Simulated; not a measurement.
**NaScSe2: response to strain**

NaScSe2 is deformed so: equal xx and yy strain of -2 %. What stress and forces result, by LAPW, PAW and all-electron datasets made for the crystal?

Computed with an electronic-structure code (DFT PBEsol, scalar-relativistic, unless a step's input says otherwise).

## (1) Starting point

The structure is trigonal, space group R-3m (No. 166). The conventional cell has a = 3.919 Å, b = 3.919 Å, c = 20.708 Å, α = 90.00°, β = 90.00°, γ = 120.00°. Na (site symmetry -3m) has 6 Se at 2.98 Å as nearest neighbours. Sc (site symmetry -3m) is surrounded by 6 Se at 2.72 Å. Se (site symmetry 3m) has 3 Sc at 2.72 Å and 3 Na at 2.98 Å as nearest neighbours.

Coordinates:

```
CELL_PARAMETERS angstrom
1.95955 1.13135 6.90267
-1.95955 1.13135 6.90267
0.00000 -2.26269 6.90267
ATOMIC_POSITIONS crystal
Na 0.00000 0.00000 0.00000
Sc 0.50000 0.50000 0.50000
Se 0.23958 0.23958 0.23958
Se 0.76042 0.76042 0.76042
```

Atoms are numbered in the order of the input: Na1, Sc2, Se3, Se4.

## (2) The deformed structure

Space group R-3m before, R-3m after.

## (3) All-electron LAPW

input.yaml reads:

```yaml
crystal:
  lattice:
    - [1.9203589661, 1.108719766, 6.90267]
    - [-1.9203589661, 1.108719766, 6.90267]
    - [0.0, -2.217439532, 6.90267]
  atoms:
    - { symbol: Na, position: [0.0, 0.0, 0.0] }
    - { symbol: Sc, position: [0.5, 0.5, 0.5] }
    - { symbol: Se, position: [0.23958, 0.23958, 0.23958] }
    - { symbol: Se, position: [0.76042, 0.76042, 0.76042] }
kpoints:
  mp_grid: { grid: [7, 7, 7] }
  band_path:
    path:
      - [0.0, 0.0, 0.0]
      - [0.5, 0.5, 0.5]
      - [0.8161337432, 0.1838662568, 0.5]
      - [0.5, -0.1838662568, 0.1838662568]
      - [0.5, 0.0, 0.0]
      - [0.0, 0.0, 0.0]
      - [0.3419331284, -0.3419331284, 0.0]
      - [0.6580668716, 0.0, 0.3419331284]
      - [0.5, 0.0, 0.5]
    npoints: 5
scf:
  occupations: { method: fermi_dirac, width: 0.02 }
hamiltonian:
  xc: pbesol
  pseudopotentials: { kind: all_electron, lapw: { basis_error: 0.001 } }
output:
  forces: true
  stress: true
  eigenvalues: true
```

The run is started by

```console
dft run input.yaml --threads 1 --pin off --max-ram 4096MiB --backend cpu --events-out ev --progress --plain --runs-dir out
```

The log of the run:

```text
LAPW: plane waves up to 7.902 Å⁻¹, error target 1.0e-3 eV per atom; small_component_spin mean_spin; Na in spheres of 1.355 Å, 9 of its electrons in bands, Dirac shells []; Sc in spheres of 1.355 Å, 11 of its electrons in bands, Dirac shells []; Se in spheres of 1.328 Å, 24 of its electrons in bands, Dirac shells []
Engine: dft
Pseudopotentials: kind: all_electron
Pseudopotential: Na, LAPW, valence charge 9, Koelling and Harmon's equation, gaussian nucleus
Pseudopotential: Sc, LAPW, valence charge 11, Koelling and Harmon's equation, gaussian nucleus
Pseudopotential: Se, LAPW, valence charge 24, Koelling and Harmon's equation, gaussian nucleus
Functional definition: PBEsol
  exchange = pbesol_x
  correlation = pbesol_c
Crystal: 4 atoms, lattice volume = 88.181 Å³
Basis set: ecut = 237.87868412712226 eV, 737 PW (Γ), FFT grids on a1−a3, a2−a3, a3, exchange–correlation at level 2
Bands: 41, of which v1, the nominal top of the filled ones, is band 34 counted from 1 (33 counted from 0)
Symmetry: 12 space group operations
Space group: R-3m (ITA 166), of the structure as read, at distance tolerance 4.5e-5 Å
k-points: 44 of 343
Non-local potential: Na, projectors of the file, none
Non-local potential: Sc, projectors of the file, none
Non-local potential: Se, projectors of the file, none
Initial density: superposition of atomic densities (chi_scale 0.1, normalization cell, long waves kept (reshape's long-wave potential 0.11 eV rms))
Initial wavefunctions: plane waves of lowest kinetic energy (no species holds an atomic orbital)
Functional: x = pbesol(κ = 0.804, μ = 0.12345679012345678), c = pbesol(β = 0.046)
iter 1 solved again at ethr=2.04e-3 eV; its pass at ethr=1.00e-1 eV (dr2=1.39e0 eV) is discarded
SCF iter   1: F=—  HF=-157349.171384 eV  |F-HF|=—  |Δ(HF+E_count)|=         —  Δρ=2.89e-2  dr2=1.39e0  ethr=2.04e-3  ⟨swp⟩=2.0  Hψ=11899  notcnv=0
preconditioner: auto → Resta (q_TF=auto, 2.613 Å⁻¹)  ε∞=4.0  [insulator: Δε(μ)=1.859 eV  Ē_g=9.169 eV  σ=0.020 eV  W_gap=1.00  n_scr=28 (ndim 8)  ℏωp=15.8 eV  f_vac=0.024  D(μ)=0.00/eV (n_scr^D=0)  ε∞_Penn≈4.0]
SCF iter   2: F=—  HF=-157348.730459 eV  |F-HF|=—  |Δ(HF+E_count)|=   4.41e-1  Δρ=1.23e-2  dr2=4.25e-1  ethr=2.04e-3  ⟨swp⟩=3.0  Hψ=5884  notcnv=0
SCF iter   3: F=—  HF=-157348.676464 eV  |F-HF|=—  |Δ(HF+E_count)|=   5.40e-2  Δρ=9.48e-3  dr2=1.59e-1  ethr=6.25e-4  ⟨swp⟩=3.0  Hψ=5813  notcnv=0
iter 4 solved again at ethr=1.29e-5 eV; its pass at ethr=2.33e-4 eV (dr2=8.76e-3 eV) is discarded
SCF iter   4: F=—  HF=-157348.647904 eV  |F-HF|=—  |Δ(HF+E_count)|=         —  Δρ=2.22e-3  dr2=8.76e-3  ethr=1.29e-5  ⟨swp⟩=2.0  Hψ=9365  notcnv=0
the basis was enlarged: its passes take 367.4 KiB over the memory plan, 1 of 1 planned eigensolver slots
SCF iter   5: F=—  HF=-157348.649806 eV  |F-HF|=—  |Δ(HF+E_count)|=   1.90e-3  Δρ=5.28e-4  dr2=5.17e-4  ethr=1.29e-5  ⟨swp⟩=2.0  Hψ=5721  notcnv=0
SCF iter   6: F=—  HF=-157348.649508 eV  |F-HF|=—  |Δ(HF+E_count)|=   2.98e-4  Δρ=2.38e-4  dr2=6.94e-5  ethr=7.60e-7  ⟨swp⟩=2.0  Hψ=5412  notcnv=0
SCF iter   7: F=—  HF=-157348.649515 eV  |F-HF|=—  |Δ(HF+E_count)|=   6.91e-6  Δρ=8.43e-5  dr2=1.63e-5  ethr=1.02e-7  ⟨swp⟩=2.7  Hψ=5450  notcnv=0
SCF iter   8: F=—  HF=-157348.649517 eV  |F-HF|=—  |Δ(HF+E_count)|=   2.28e-6  Δρ=2.87e-5  dr2=1.28e-6  ethr=2.40e-8  ⟨swp⟩=2.4  Hψ=5437  notcnv=0
SCF iter   9: F=—  HF=-157348.649516 eV  |F-HF|=—  |Δ(HF+E_count)|=   4.99e-7  Δρ=9.38e-6  dr2=1.69e-7  ethr=1.89e-9  ⟨swp⟩=2.9  Hψ=5477  notcnv=0
SCF iter  10: F=-157348.649516 eV  HF=-157348.649516 eV  |F-HF|=8.70e-9  |Δ(HF+E_count)|=   8.24e-9  Δρ=3.22e-6  dr2=1.21e-8  ethr=2.49e-10  ⟨swp⟩=2.0  Hψ=5416  notcnv=0
SCF 1 converged in 10 iterations: F = -157348.649516 eV  dr2 = 1.21e-8
NSCF: frozen V_eff on 41 k-points
SCF converged after 10 iterations
Free energy (F): -157348.649516 eV
Harris-Foulkes:  -157348.649516 eV  (|F-HF|=8.70e-9)
Internal energy: -157348.649516 eV  (E = F + TS)
E sigma→0 (E₀):  -157348.649516 eV
Fermi energy:    8.617936 eV
--- Per-component energies (eV) ---
  E_band       = -3544.961776
  E_kinetic    = 160648.616926
  E_xc         = -6122.314049
  E_electrostatic = -311874.952393  (all electrons and nuclei)
  E_smearing   = -0.000000  (= −TS)
  E_closure    = 0.000000  (closes the sum)
  E_atoms      = -157328.284346  (free atoms, spherical and without spin; not in F)
  Σ components = -157348.649516   (vs F -157348.649516, Δ=0.00e0)
  Basis errors (estimates in eV, not in F): energy 2.8e-4 per atom: plane waves 2.4e-4 (1.3e-4 summed), levels above the bands 2.6e-126, relativity 1.8e-8, radial functions 4.1e-5, core shells 9.4e-7; eigenvalues (radial functions only) 1.8e-6; not estimated: angular momenta, meshes, grids; target (lapw.basis_error) 1.0e-3; muffin-tin radii Na 1.355 Å, Sc 1.355 Å, Se 1.328 Å
--- Forces (eV/Å), atoms counted from 1 ---
  atom   1  Na     0.00000000     0.00000000     0.00000000
  atom   2  Sc     0.00000000     0.00000000     0.00000000
  atom   3  Se     0.00000000    -0.00000000     0.06985396
  atom   4  Se     0.00000000     0.00000000    -0.06985396
  max |Σ_I F_I| component: 1.48e-31 eV/Å
--- Stress (GPa, compression-positive) ---
        1.465666       0.000000       0.000000
        0.000000       1.465666      -0.000000
        0.000000      -0.000000       0.455970
  P = ⅓ Tr σ = 1.1291 GPa (11.291 kbar)
--- Band table (eV; the first three rows and the last of 44) ---
  k-point 0: bands = ["-198.3802", "-198.3802", "-138.0476", "-138.0476", "-138.0443", "-138.0443", "-138.0443", "-138.0443", "-43.0000", "-41.1786", "-38.4918", "-38.4918", "-38.4918", "-38.4918", "-38.4866", "-38.4865", "-38.4835", "-38.4835", "-38.4833", "-38.4833", "-19.9054", "-19.8601", "-19.8601", "-15.0905", "-15.0873", "-15.0873", "-4.8209", "-3.8983", "3.6845", "6.2335", "6.2335", "7.4442", "8.0724", "8.0724", "9.9479", "9.9479", "10.0650", "11.5218", "12.1169", "12.1169", "12.8297"]
  k-point 1: bands = ["-198.3802", "-198.3802", "-138.0476", "-138.0476", "-138.0443", "-138.0443", "-138.0443", "-138.0443", "-42.9998", "-41.1778", "-38.4918", "-38.4918", "-38.4917", "-38.4915", "-38.4866", "-38.4865", "-38.4835", "-38.4834", "-38.4833", "-38.4832", "-19.9018", "-19.8757", "-19.8634", "-15.0921", "-15.0893", "-15.0883", "-4.6651", "-3.8653", "3.9280", "5.6946", "6.2584", "6.8765", "7.5555", "7.6712", "9.8957", "10.2868", "10.3300", "11.4652", "11.9956", "12.5410", "13.9605"]
  k-point 2: bands = ["-198.3802", "-198.3802", "-138.0476", "-138.0476", "-138.0443", "-138.0443", "-138.0443", "-138.0443", "-42.9994", "-41.1759", "-38.4919", "-38.4918", "-38.4916", "-38.4909", "-38.4865", "-38.4864", "-38.4835", "-38.4833", "-38.4832", "-38.4830", "-19.9111", "-19.8931", "-19.8710", "-15.1030", "-15.0908", "-15.0865", "-4.2806", "-3.7880", "4.4960", "4.9876", "5.2914", "6.2768", "7.0486", "7.1190", "9.6333", "10.7405", "10.7843", "11.5064", "11.9855", "13.7301", "14.0535"]
  k-point 43: bands = ["-198.3802", "-198.3802", "-138.0476", "-138.0476", "-138.0443", "-138.0443", "-138.0443", "-138.0443", "-42.9998", "-41.1778", "-38.4919", "-38.4918", "-38.4917", "-38.4915", "-38.4866", "-38.4865", "-38.4835", "-38.4834", "-38.4833", "-38.4832", "-19.9018", "-19.8757", "-19.8634", "-15.0921", "-15.0894", "-15.0883", "-4.5540", "-4.0127", "4.6998", "5.2038", "6.3005", "6.7065", "6.9069", "7.5883", "9.8616", "10.3163", "10.7204", "11.3321", "12.1158", "14.0881", "14.2719"]
```

Run time: 32 s. Hardware: 1 thread of Intel Xeon Platinum 8488C (Sapphire Rapids), shared host; peak memory 0.53 GiB.

Read from it: pressure 1.13 GPa; gap 1.07 eV, indirect from Γ to F; largest force 0.070 eV/Å.

## (4) PAW on the default files

input.yaml reads:

```yaml
crystal:
  lattice:
    - [1.9203589661, 1.108719766, 6.90267]
    - [-1.9203589661, 1.108719766, 6.90267]
    - [0.0, -2.217439532, 6.90267]
  atoms:
    - { symbol: Na, position: [0.0, 0.0, 0.0] }
    - { symbol: Sc, position: [0.5, 0.5, 0.5] }
    - { symbol: Se, position: [0.23958, 0.23958, 0.23958] }
    - { symbol: Se, position: [0.76042, 0.76042, 0.76042] }
kpoints:
  mp_grid: { grid: [7, 7, 7] }
scf:
  occupations: { method: fermi_dirac, width: 0.02 }
hamiltonian:
  xc: pbesol
  pseudopotentials: { kind: paw }
output:
  forces: true
  stress: true
  eigenvalues: true
  efg: { contact_densities: true }
```

The run is started by

```console
dft run input.yaml --threads 1 --pin off --max-ram 4096MiB --backend cpu --events-out ev --progress --plain --runs-dir out
```

The log of the run:

```text
basis.fft_grid_basis auto: the FFT boxes are laid along the combinations [[1, 0, -1], [0, 1, -1], [0, 0, 1]] of the cell's own vectors, 3.841, 3.841 and 7.250 Å long. The dense box has 27×27×50 points. Along the cell's own vectors, as sized, it would have 50×50×50, 3.43 times as many. Of the 12 symmetry operations that the crystal satisfies within crystal.symmetry.tolerance (time reversal apart; of a slab, those that keep its plane) the dense box along the cell's own vectors carries 12, and the one as laid loses 8 of those. basis.fft_grid_basis: typed keeps the cell's own vectors: state it where this run's energies or levels are differenced outside the engine with another run's, or held beside a run that keeps those vectors.
Engine: dft
Pseudopotentials: kind: paw
Pseudopotential: Na, paw, valence charge 9, recommended cutoff 420 eV (normal)
Pseudopotential: Sc, paw, valence charge 11, recommended cutoff 420 eV (normal)
Pseudopotential: Se, paw, valence charge 16, recommended cutoff 420 eV (normal)
Functional definition: PBEsol
  exchange = pbesol_x
  correlation = pbesol_c
Crystal: 4 atoms, lattice volume = 88.181 Å³
Basis set: ecut = 420 eV, 1721 PW (Γ), FFT grids on a1−a3, a2−a3, a3, exchange–correlation on 54×54×100 points (8 copies of the dense FFT grid, shifted against one another)
Bands: 32, of which v1, the nominal top of the filled ones, is band 26 counted from 1 (25 counted from 0)
Symmetry: 12 space group operations
Space group: R-3m (ITA 166), of the structure as read, at distance tolerance 4.5e-5 Å
k-points: 44 of 343
Non-local potential: Na, projectors of the file, l = 0: 3, l = 1: 2, l = 2: 1
Non-local potential: Sc, projectors of the file, l = 0: 3, l = 1: 2, l = 2: 3, l = 3: 1
Non-local potential: Se, projectors of the file, l = 0: 2, l = 1: 2, l = 2: 3, l = 3: 1
PAW form: soft (Blöchl's): semilocal exchange-correlation on the pseudo side does not see the compensation charge
PAW frozen core: Na, regenerated for the run's functional, and the local potential with it (the file was generated under x = pbe(κ = 0.804, μ = 0.2195149727645171), c = pbe(β = 0.06672455060314922))
PAW frozen core: Sc, regenerated for the run's functional, and the local potential with it (the file was generated under x = pbe(κ = 0.804, μ = 0.2195149727645171), c = pbe(β = 0.06672455060314922))
PAW frozen core: Se, regenerated for the run's functional, and the local potential with it (the file was generated under x = pbe(κ = 0.804, μ = 0.2195149727645171), c = pbe(β = 0.06672455060314922))
PAW one-centre angular grid: Na, 110 points (default); XC on 64 Gauss nodes
PAW one-centre angular grid: Sc, 590 points (default); XC on 64 Gauss nodes
PAW one-centre angular grid: Se, 590 points (default); XC on 64 Gauss nodes
Initial density: superposition of atomic densities (neutral atoms: chi_scale 0, normalization atom), corrected by the library's trained network
Initial wavefunctions: pseudopotential atomic-orbital guess
Functional: x = pbesol(κ = 0.804, μ = 0.12345679012345678), c = pbesol(β = 0.046)
SCF iter   1: F=—  HF=-14442.024665 eV  |F-HF|=—  |Δ(HF+E_count)|=         —  Δρ=2.80e-3  dr2=6.66e-3  ethr=1.77e-3  ⟨swp⟩=6.0  Hψ=5084  notcnv=0
preconditioner: auto → Resta (q_TF=auto, 2.498 Å⁻¹)  ε∞=4.8  [insulator: Δε(μ)=1.088 eV  Ē_g=8.091 eV  σ=0.020 eV  W_gap=1.00  n_scr=28 (ndim 8)  ℏωp=15.8 eV  f_vac=0.045  D(μ)=0.00/eV (n_scr^D=0)  ε∞_Penn≈4.8]
SCF iter   2: F=—  HF=-14442.022661 eV  |F-HF|=—  |Δ(HF+E_count)|=   2.00e-3  Δρ=1.35e-3  dr2=1.70e-3  ethr=1.28e-5  ⟨swp⟩=2.0  Hψ=3119  notcnv=0  defer=49
SCF iter   3: F=—  HF=-14442.022476 eV  |F-HF|=—  |Δ(HF+E_count)|=   1.85e-4  Δρ=4.35e-4  dr2=1.83e-4  ethr=3.28e-6  ⟨swp⟩=2.1  Hψ=1987  notcnv=0  defer=5
automatic band count: iteration 3 solves 31 bands in place of 32: the levels show a gap, and the empty bands left out lie too high to hold charge; the band table lists the bands solved (type scf.n_extra_bands for more)
SCF iter   4: F=—  HF=-14442.022500 eV  |F-HF|=—  |Δ(HF+E_count)|=   2.43e-5  Δρ=9.05e-5  dr2=8.86e-6  ethr=3.52e-7  ⟨swp⟩=2.0  Hψ=1710  notcnv=0  defer=5
SCF iter   5: F=—  HF=-14442.022497 eV  |F-HF|=—  |Δ(HF+E_count)|=   3.29e-6  Δρ=4.61e-5  dr2=2.56e-6  ethr=1.70e-8  ⟨swp⟩=2.0  Hψ=1975  notcnv=0  defer=5
SCF iter   6: F=—  HF=-14442.022497 eV  |F-HF|=—  |Δ(HF+E_count)|=   2.92e-7  Δρ=1.11e-5  dr2=1.12e-7  ethr=4.92e-9  ⟨swp⟩=2.0  Hψ=1975  notcnv=0  defer=5
SCF iter   7: F=-14442.022497 eV  HF=-14442.022497 eV  |F-HF|=2.35e-9  |Δ(HF+E_count)|=   1.07e-7  Δρ=2.31e-6  dr2=4.44e-9  ethr=1.92e-10  ⟨swp⟩=4.3  Hψ=4419  notcnv=0
SCF 1 converged in 7 iterations: F = -14442.022497 eV  dr2 = 4.44e-9
SCF converged after 7 iterations
Free energy (F): -14442.022497 eV
Harris-Foulkes:  -14442.022497 eV  (|F-HF|=2.35e-9)
Internal energy: -14442.022497 eV  (E = F + TS)
E sigma→0 (E₀):  -14442.022497 eV
Fermi energy:    8.266656 eV
--- Per-component energies (eV) ---
  E_band       = -1113.168012
  E_kinetic    = 623.845300
  E_local      = -6971.982293  (includes V_loc(G=0)·N_el)
  E_nonlocal   = -989.728790
  E_hartree    = 3159.641552
  E_xc         = -352.086374
  E_vxc        = -379.263157  (∫ρ·V_xc dr)
  E_paw        = -4918.929819  (= ΣΔE_a)
  E_vpaw       = 284.677582  (= ΣTr[D̂ρ^β])
  E_aug_tail   = -0.001222  (compensation charges beyond the density's cutoff)
  E_ewald      = -4994.981471
  E_core_change = 2.200620  (= ΣΔE_core)
  E_smearing   = -0.000000  (= −TS)
  E_closure    = -0.000000  (closes the sum)
  Σ components = -14442.022497   (vs F -14442.022497, Δ=0.00e0)
--- Forces (eV/Å), atoms counted from 1 ---
  atom   1  Na    -0.00000000     0.00000000    -0.00000000
  atom   2  Sc     0.00000000     0.00000000    -0.00000000
  atom   3  Se     0.00000000     0.00000000     0.06966208
  atom   4  Se     0.00000000    -0.00000000    -0.06966208
  max |Σ_I F_I| component: 1.16e-18 eV/Å
--- Stress (GPa, compression-positive) ---
        1.459544       0.000000       0.000000
        0.000000       1.459544      -0.000000
        0.000000      -0.000000       0.449542
  P = ⅓ Tr σ = 1.1229 GPa (11.229 kbar)
--- PAW observables at the nuclei: V_zz in 10²¹ V/m², potentials from the cell's mean, atoms counted from 1 ---
  atom   1  Na V_zz =    -0.266204   η = 0.0000   by run symmetry: allowed
            electrostatic potential = -979.379401 V   contact ρ = 5876.302969 e/Å³
  atom   2  Sc V_zz =    -0.306214   η = 0.0000   by run symmetry: allowed
            electrostatic potential = -2366.667444 V   contact ρ = 48426.600112 e/Å³
  atom   3  Se V_zz =    +0.707095   η = 0.0000   by run symmetry: allowed
            electrostatic potential = -4709.858720 V   contact ρ = 262387.830696 e/Å³
  atom   4  Se V_zz =    +0.707095   η = 0.0000   by run symmetry: allowed
            electrostatic potential = -4709.858720 V   contact ρ = 262387.830696 e/Å³
--- Band table (eV; the first three rows and the last of 44) ---
  k-point 0: bands = ["-43.3241", "-41.5278", "-38.8546", "-38.8546", "-38.8546", "-38.8546", "-38.8497", "-38.8495", "-38.8463", "-38.8463", "-38.8461", "-38.8461", "-20.2571", "-20.2118", "-20.2118", "-15.4117", "-15.4089", "-15.4089", "-5.1727", "-4.2499", "3.3328", "5.8822", "5.8822", "7.0925", "7.7206", "7.7206", "9.5971", "9.5971", "9.7141", "11.1696", "11.7662"]
  k-point 1: bands = ["-43.3239", "-41.5270", "-38.8547", "-38.8546", "-38.8545", "-38.8543", "-38.8496", "-38.8495", "-38.8463", "-38.8462", "-38.8461", "-38.8460", "-20.2535", "-20.2276", "-20.2152", "-15.4138", "-15.4105", "-15.4100", "-5.0169", "-4.2168", "3.5763", "5.3431", "5.9070", "6.5248", "7.2036", "7.3195", "9.5448", "9.9358", "9.9790", "11.1144", "11.6450"]
  k-point 2: bands = ["-43.3236", "-41.5251", "-38.8547", "-38.8547", "-38.8544", "-38.8537", "-38.8495", "-38.8494", "-38.8463", "-38.8461", "-38.8460", "-38.8458", "-20.2630", "-20.2448", "-20.2228", "-15.4248", "-15.4125", "-15.4077", "-4.6324", "-4.1395", "4.1443", "4.6356", "4.9398", "5.9253", "6.6967", "6.7671", "9.2824", "10.3895", "10.4333", "11.1556", "11.6349"]
  k-point 43: bands = ["-43.3239", "-41.5270", "-38.8547", "-38.8546", "-38.8545", "-38.8543", "-38.8496", "-38.8495", "-38.8463", "-38.8462", "-38.8461", "-38.8460", "-20.2535", "-20.2276", "-20.2152", "-15.4138", "-15.4107", "-15.4100", "-4.9058", "-4.3643", "4.3480", "4.8524", "5.9490", "6.3547", "6.5554", "7.2366", "9.5107", "9.9653", "10.3694", "10.9812", "11.7651"]
```

Wall time 5.9 s (1 thread of Intel Xeon Platinum 8488C (Sapphire Rapids), shared host); peak memory 0.5 GiB.

This run gives: pressure 1.12 GPa; gap on the k mesh 1.10 eV (an odd mesh misses the zone boundary); largest force 0.070 eV/Å; Vzz Na1 -0.27 (η = 0.00), Sc2 -0.31 (η = 0.00), Se3 0.71 (η = 0.00) (10²¹ V/m²).

(Continued in part 2 of 2.)
